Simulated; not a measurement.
**SiGeHS (doublet): inputs that go wrong at a displaced geometry (v1)**

1 input is run for SiGeHS (doublet) as typed; the log has to tell whether the result can be used and what must change.

Computed with an electronic-structure code, Gaussian basis. Level: the settings change from run to run.

16 further runs of the same task are left out: 7 that didn't finish, 9 set aside as unsound or not needed. Runs told in other sessions of the task aren't counted.

## Step 1: The geometry

The geometry is a PBE0/def2-TZVP stationary point (not a proven minimum) with its atoms shifted at random (size 0.040 Å). No spin-orbit coupling is included. The filled d shell of Ge may be among the frozen orbitals whatever the setting's name suggests.

4 atoms, charge 0, spin multiplicity 2.

Atoms are counted from 1 here; the program's logs count them from 0.

Bond lengths: Ge1–S2 2.345 Å, Ge1–Si3 2.321 Å, Ge1–H4 1.511 Å, S2–Si3 2.074 Å. Angles: S2–Ge1–Si3 52.8°, S2–Ge1–H4 100.5°, Si3–Ge1–H4 153.2°, Ge1–S2–Si3 63.0°, Ge1–Si3–S2 64.2°.

## Step 2: Try 1

Input file in.yaml:

```yaml
crystal:
  periodic: [false, false, false]
  atoms:
    - {symbol: Ge, position_ang: [0.039892, 1.024897, -0.887943]}
    - {symbol: S, position_ang: [-0.010108, 0.974897, -1.187943]}
    - {symbol: Si, position_ang: [0.037856, -1.097145, -1.123676]}
    - {symbol: H, position_ang: [-0.064920, 1.204100, 1.814207]}
basis:
  gaussian: {orbitals: cc-pVDZ}
magnetization: {spin_polarized: true, initial_magnetization: 1}
hamiltonian: {pseudopotentials: {relativity: scalar}}
correlation: {method: mp2, electrons: outside_noble_gas}
```

On the command line:

```console
> dft run in.yaml --threads 1 --pin off --events-out ev --progress --plain --max-ram 2393MiB
```

Log, shortened:

```text
Functional definition: HF
  name "HF"
  cite "Fock, Z. Phys. 61, 126 (1930) doi:10.1007/BF01340294"
  parent pbe
[...]
760 factors; integrals over basis functions are off by at most 7.1e-4 eV
[...]
a density is far from that of the atoms, so the factors are made again for it
882 factors; integrals over basis functions are off by at most 5.3e-4 eV
[...]
mean field -71525.79273815 eV, -2628.5244012036 hartree, gradient 4.0e-6 eV, S^2 2.450872; 15 other end points of the search recorded, 0 dependent functions left out
24 core orbitals not correlated, not the lowest: weight in the atoms' cores, before any rotation towards them, 0.130 or more for the frozen orbitals, at most 0.127 for the correlated occupied ones
reference -71525.79273815 eV, -2628.5244012036 hartree; 8, 7 occupied and 36, 37 virtual orbitals, 882 factors
second order -3.76949747 eV of doubles, -0.00000000 eV of singles
Total energy: -71529.56223562 eV, -2628.6629276805 hartree
Relativity: scalar
```

Run time: 24 s. Hardware: 1 thread of AMD EPYC 9B45, shared host; peak memory 0.27 GiB.

Diagnosis: The run converged, which proves nothing about the input. One atom lies on top of another. The shortest distance is 0.31 Å, against 1.51 Å in the geometry of step 1. Its energy belongs to another geometry. To mend it, restore its position.

## Step 3: How the runs ended

| try | level | ended | cause | time |
| --- | --- | --- | --- | --- |
| 1 | MP2 on UHF/cc-pVDZ | converged | one atom lies on top of another | 24 s |

1 converged. The input that converges on a wrong geometry or spin is the dangerous one: no error points at it, so geometry and ⟨S²⟩ have to be checked.
